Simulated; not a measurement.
# ZnNi: what the functional changes, part 2 of 2

Aim: hold the geometry of ZnNi and change the functional (LDA, PBEsol, PBE), with LAPW and PAW, to see how pressure and electronic structure move. Some runs scale the volume too.

Several functionals; a Materials Project cell. Earlier steps stand in the parts before.

### Step 6. PBEsol, LAPW, volume × 0.96

input.yaml

```yaml
crystal:
  lattice:
    - [2.8500809432, 0.0, 0.0]
    - [0.0, 2.8500809432, 0.0]
    - [0.0, 0.0, 2.8500809432]
  atoms:
    - { symbol: Zn, position: [0.5, 0.5, 0.5] }
    - { symbol: Ni, position: [0.0, 0.0, 0.0] }
kpoints:
  mp_grid: { grid: [13, 13, 13] }
scf:
  occupations: { method: fermi_dirac, width: 0.08 }
hamiltonian:
  xc: pbesol
  pseudopotentials: { kind: all_electron, lapw: { basis_error: 0.001 } }
output:
  forces: true
  stress: true
  eigenvalues: true
```

The run is started by

```console
> dft run input.yaml --threads 1 --pin off --max-ram 2048MiB --backend cpu --events-out ev --progress --plain --runs-dir out
```

Log (excerpt; [...] marks lines left out):

```text
LAPW: plane waves up to 9.129 Å⁻¹, error target 1.0e-3 eV per atom; small_component_spin mean_spin; Ni in spheres of 1.232 Å, 18 of its electrons in bands, Dirac shells []; Zn in spheres of 1.236 Å, 20 of its electrons in bands, Dirac shells []
[...]
Pseudopotentials: kind: all_electron
Pseudopotential: Zn, LAPW, valence charge 20, Koelling and Harmon's equation, gaussian nucleus
Pseudopotential: Ni, LAPW, valence charge 18, Koelling and Harmon's equation, gaussian nucleus
Functional definition: PBEsol
[...]
Crystal: 2 atoms, lattice volume = 23.151 Å³
Basis set: ecut = 317.5053770786707 eV, 305 PW (Γ), exchange–correlation at level 2
Bands: 23, of which v1, the nominal top of the filled ones, is band 19 counted from 1 (18 counted from 0)
Symmetry: 48 space group operations
Space group: Pm-3m (ITA 221), of the structure as read, at distance tolerance 2.9e-5 Å
k-points: 84 of 2197
[...]
SCF iter   1: F=—  HF=-90185.096694 eV  |F-HF|=—  |Δ(HF+E_count)|=         —  Δρ=7.96e-2  dr2=2.25e0  ethr=5.93e-3  ⟨swp⟩=2.0  Hψ=12330  notcnv=0
[...]
SCF iter   9: F=-90183.567187 eV  HF=-90183.567187 eV  |F-HF|=2.62e-9  |Δ(HF+E_count)|=   1.56e-8  Δρ=1.25e-6  dr2=4.55e-10  ethr=2.75e-11  ⟨swp⟩=2.9  Hψ=5730  notcnv=0
[...]
SCF converged after 9 iterations
Free energy (F): -90183.567187 eV
[...]
E sigma→0 (E₀):  -90183.555348 eV
Entropy (-TS):   -0.023678 eV (-11.839 meV/atom)
Fermi energy:    17.609834 eV
[...]
--- Forces (eV/Å), atoms counted from 1 ---
  atom   1  Zn    -0.00000000    -0.00000000     0.00000000
  atom   2  Ni    -0.00000000     0.00000000     0.00000000
[...]
--- Stress (GPa, compression-positive) ---
       -1.438213      -0.000000       0.000000
       -0.000000      -1.438213       0.000000
        0.000000       0.000000      -1.438213
  P = ⅓ Tr σ = -1.4382 GPa (-14.382 kbar)
--- Band table (eV; the first three rows and the last of 84) ---
[... band rows left out ...]
[...]
```

It took 19 s on 1 thread of AMD EPYC 7R43 (Zen 3), shared host; peak memory 0.44 GiB.

Read from it: pressure -1.44 GPa; no gap.

### Step 7. PBEsol, PAW, volume × 0.96

Edit input.yaml of step 6 so:

```diff
@@ -14,3 +14,3 @@
   xc: pbesol
-  pseudopotentials: { kind: all_electron, lapw: { basis_error: 0.001 } }
+  pseudopotentials: { kind: paw }
 output:
@@ -19 +19,2 @@
   eigenvalues: true
+  efg: { contact_densities: true }
```

The run is started by

```console
> dft run input.yaml --threads 1 --pin off --max-ram 2048MiB --backend cpu --events-out ev --progress --plain --runs-dir out
```

Log (excerpt; [...] marks lines left out):

```text
[...]
Pseudopotentials: kind: paw
Pseudopotential: Zn, paw, valence charge 12, recommended cutoff 420 eV (normal)
Pseudopotential: Ni, paw, valence charge 18, recommended cutoff 420 eV (normal)
Functional definition: PBEsol
[...]
Crystal: 2 atoms, lattice volume = 23.151 Å³
Basis set: ecut = 420 eV, 461 PW (Γ), exchange–correlation on 40×40×40 points (8 copies of the dense FFT grid, shifted against one another)
Bands: 19, of which v1, the nominal top of the filled ones, is band 15 counted from 1 (14 counted from 0)
Symmetry: 48 space group operations
Space group: Pm-3m (ITA 221), of the structure as read, at distance tolerance 2.9e-5 Å
k-points: 84 of 2197
[...]
SCF iter   1: F=—  HF=-9086.422447 eV  |F-HF|=—  |Δ(HF+E_count)|=         —  Δρ=2.69e-2  dr2=1.06e-1  ethr=1.77e-3  ⟨swp⟩=5.2  Hψ=6969  notcnv=0
[...]
  atom   1  Zn     0.00000000    -0.00000000     0.00000000
  atom   2  Ni    -0.00000000     0.00000000    -0.00000000
[...]
--- Stress (GPa, compression-positive) ---
       -1.466999       0.000000       0.000000
        0.000000      -1.466999       0.000000
        0.000000       0.000000      -1.466999
  P = ⅓ Tr σ = -1.4670 GPa (-14.670 kbar)
--- PAW observables at the nuclei: V_zz in 10²¹ V/m², potentials from the cell's mean, atoms counted from 1 ---
  atom   1  Zn V_zz =    +0.000000   η = 0.0000   by run symmetry: forbidden
            electrostatic potential = -3950.711031 V   contact ρ = 166280.156434 e/Å³
  atom   2  Ni V_zz =    -0.000000   η = 0.0000   by run symmetry: forbidden
            electrostatic potential = -3575.182118 V   contact ρ = 130121.383098 e/Å³
--- Band table (eV; the first three rows and the last of 84) ---
  k-point 0: bands = ["-86.9761", "-47.5252", "-47.5252", "-47.5252", "5.2479", "8.0114", "8.0114", "8.8802", "8.8802", "8.8802", "13.4258", "13.4258", "14.7422", "14.7422", "14.7422", "22.9980", "22.9980", "22.9980", "28.5659"]
[...]
```

It took 3.7 s on 1 thread of AMD EPYC 7R43 (Zen 3), shared host; peak memory 0.43 GiB.

This run gives: pressure -1.47 GPa; no gap.

### Step 8. PBE, LAPW

input.yaml

```yaml
crystal:
  lattice:
    - [2.889128, 0.0, 0.0]
    - [0.0, 2.889128, 0.0]
    - [0.0, 0.0, 2.889128]
  atoms:
    - { symbol: Zn, position: [0.5, 0.5, 0.5] }
    - { symbol: Ni, position: [0.0, 0.0, 0.0] }
kpoints:
  mp_grid: { grid: [13, 13, 13] }
  band_path:
    path:
      - [0.0, 0.0, 0.0]
      - [0.0, 0.5, 0.0]
      - [0.5, 0.5, 0.0]
      - [0.0, 0.0, 0.0]
      - [0.5, 0.5, 0.5]
      - [0.0, 0.5, 0.0]
      - [0.5, 0.5, 0.5]
      - [0.5, 0.5, 0.0]
    npoints: 5
scf:
  occupations: { method: fermi_dirac, width: 0.08 }
hamiltonian:
  xc: pbe
  pseudopotentials: { kind: all_electron, lapw: { basis_error: 0.001 } }
output:
  forces: true
  stress: true
  eigenvalues: true
```

The run is started by

```console
> dft run input.yaml --threads 1 --pin off --max-ram 2048MiB --backend cpu --events-out ev --progress --plain --runs-dir out
```

Log (excerpt; [...] marks lines left out):

```text
LAPW: plane waves up to 8.982 Å⁻¹, error target 1.0e-3 eV per atom; small_component_spin mean_spin; Ni in spheres of 1.249 Å, 18 of its electrons in bands, Dirac shells []; Zn in spheres of 1.253 Å, 20 of its electrons in bands, Dirac shells []
[...]
Pseudopotentials: kind: all_electron
Pseudopotential: Zn, LAPW, valence charge 20, Koelling and Harmon's equation, gaussian nucleus
Pseudopotential: Ni, LAPW, valence charge 18, Koelling and Harmon's equation, gaussian nucleus
Functional definition: PBE
[...]
Crystal: 2 atoms, lattice volume = 24.116 Å³
Basis set: ecut = 307.39260383825666 eV, 305 PW (Γ), exchange–correlation at level 2
Bands: 23, of which v1, the nominal top of the filled ones, is band 19 counted from 1 (18 counted from 0)
Symmetry: 48 space group operations
Space group: Pm-3m (ITA 221), of the structure as read, at distance tolerance 2.9e-5 Å
k-points: 84 of 2197
[...]
SCF iter   1: F=—  HF=-90257.966986 eV  |F-HF|=—  |Δ(HF+E_count)|=         —  Δρ=7.82e-2  dr2=2.32e0  ethr=6.11e-3  ⟨swp⟩=2.0  Hψ=12332  notcnv=0
[...]
SCF iter   9: F=-90256.367004 eV  HF=-90256.367004 eV  |F-HF|=1.20e-8  |Δ(HF+E_count)|=   3.23e-8  Δρ=2.15e-6  dr2=7.10e-10  ethr=6.22e-11  ⟨swp⟩=2.1  Hψ=5547  notcnv=0
[...]
NSCF: frozen V_eff on 36 k-points
SCF converged after 9 iterations
Free energy (F): -90256.367004 eV
[...]
E sigma→0 (E₀):  -90256.354801 eV
Entropy (-TS):   -0.024406 eV (-12.203 meV/atom)
Fermi energy:    16.918085 eV
[...]
--- Forces (eV/Å), atoms counted from 1 ---
  atom   1  Zn     0.00000000     0.00000000    -0.00000000
  atom   2  Ni    -0.00000000     0.00000000    -0.00000000
[...]
--- Stress (GPa, compression-positive) ---
        0.304352      -0.000000       0.000000
       -0.000000       0.304352       0.000000
        0.000000       0.000000       0.304352
  P = ⅓ Tr σ = 0.3044 GPa (3.044 kbar)
--- Band table (eV; the first three rows and the last of 84) ---
[... band rows left out ...]
[...]
```

Run time: 21 s. Hardware: 1 thread of AMD EPYC 7R43 (Zen 3), shared host; peak memory 0.45 GiB.

Result: pressure 0.30 GPa; no gap.

### Step 9. PBE, PAW

Edit input.yaml of step 8 so:

```diff
@@ -25,3 +25,3 @@
   xc: pbe
-  pseudopotentials: { kind: all_electron, lapw: { basis_error: 0.001 } }
+  pseudopotentials: { kind: paw }
 output:
@@ -30 +30,2 @@
   eigenvalues: true
+  efg: { contact_densities: true }
```

The run is started by

```console
> dft run input.yaml --threads 1 --pin off --max-ram 2048MiB --backend cpu --events-out ev --progress --plain --runs-dir out
```

Log (excerpt; [...] marks lines left out):

```text
[...]
Pseudopotentials: kind: paw
Pseudopotential: Zn, paw, valence charge 12, recommended cutoff 420 eV (normal)
Pseudopotential: Ni, paw, valence charge 18, recommended cutoff 420 eV (normal)
Functional definition: PBE
[...]
Crystal: 2 atoms, lattice volume = 24.116 Å³
Basis set: ecut = 420 eV, 461 PW (Γ), exchange–correlation on 40×40×40 points (8 copies of the dense FFT grid, shifted against one another)
Bands: 19, of which v1, the nominal top of the filled ones, is band 15 counted from 1 (14 counted from 0)
Symmetry: 48 space group operations
Space group: Pm-3m (ITA 221), of the structure as read, at distance tolerance 2.9e-5 Å
k-points: 84 of 2197
[...]
SCF iter   1: F=—  HF=-9159.237597 eV  |F-HF|=—  |Δ(HF+E_count)|=         —  Δρ=4.81e-3  dr2=3.84e-3  ethr=1.77e-3  ⟨swp⟩=5.1  Hψ=6925  notcnv=0
[...]
  atom   1  Zn     0.00000000    -0.00000000     0.00000000
  atom   2  Ni    -0.00000000     0.00000000    -0.00000000
[...]
--- Stress (GPa, compression-positive) ---
        0.309710       0.000000      -0.000000
        0.000000       0.309710       0.000000
       -0.000000       0.000000       0.309710
  P = ⅓ Tr σ = 0.3097 GPa (3.097 kbar)
--- PAW observables at the nuclei: V_zz in 10²¹ V/m², potentials from the cell's mean, atoms counted from 1 ---
  atom   1  Zn V_zz =    -0.000000   η = 0.0000   by run symmetry: forbidden
            electrostatic potential = -3950.052804 V   contact ρ = 166615.791363 e/Å³
  atom   2  Ni V_zz =    -0.000000   η = 0.0000   by run symmetry: forbidden
            electrostatic potential = -3574.761972 V   contact ρ = 130397.688876 e/Å³
--- Band table (eV; the first three rows and the last of 84) ---
  k-point 0: bands = ["-87.8261", "-48.2314", "-48.2314", "-48.2314", "4.9727", "7.5239", "7.5239", "8.3120", "8.3120", "8.3120", "12.9230", "12.9230", "14.1625", "14.1625", "14.1625", "22.2446", "22.2446", "22.2446", "27.6432"]
[...]
```

Run time: 3.8 s. Hardware: 1 thread of AMD EPYC 7R43 (Zen 3), shared host; peak memory 0.43 GiB.

In short: pressure 0.31 GPa; no gap.

### Step 10. Functionals side by side

| run | pressure (GPa) | SCF cycles, all passes |
| --- | --- | --- |
| LDA, LAPW | -13.49 | 8 |
| LDA, PAW | -13.47 | 6 |
| PBEsol, LAPW | -7.53 | 9 |
| PBEsol, PAW | -7.55 | 6 |
| PBEsol, LAPW, volume × 0.96 | -1.44 | 9 |
| PBEsol, PAW, volume × 0.96 | -1.47 | 6 |
| PBE, LAPW | 0.30 | 9 |
| PBE, PAW | 0.31 | 6 |

### Step 11. Results

What follows sums up all 2 parts.

| quantity | value |
| --- | --- |
| pressure, LDA (LAPW) | -13.49 GPa |
| pressure, PBEsol (LAPW) | -7.53 GPa |
| pressure, PBE (LAPW) | 0.30 GPa |
| pressure, PBEsol, LAPW, volume × 0.96 | -1.44 GPa |

At the same cell the pressure rises in the order LDA (-13.5 GPa) < PBEsol (-7.5 GPa) < PBE (0.3 GPa) (LAPW): the lower it is, the smaller the cell that the functional wants. A straight line through the two PBEsol volumes puts zero pressure near 11.46 Å³/atom. Over the pairs set side by side here (LDA, PBEsol, PBEsol, PBE), PAW stays within 0.03 GPa of LAPW. Spin polarisation is left out here, though a magnetic state may lie well lower.
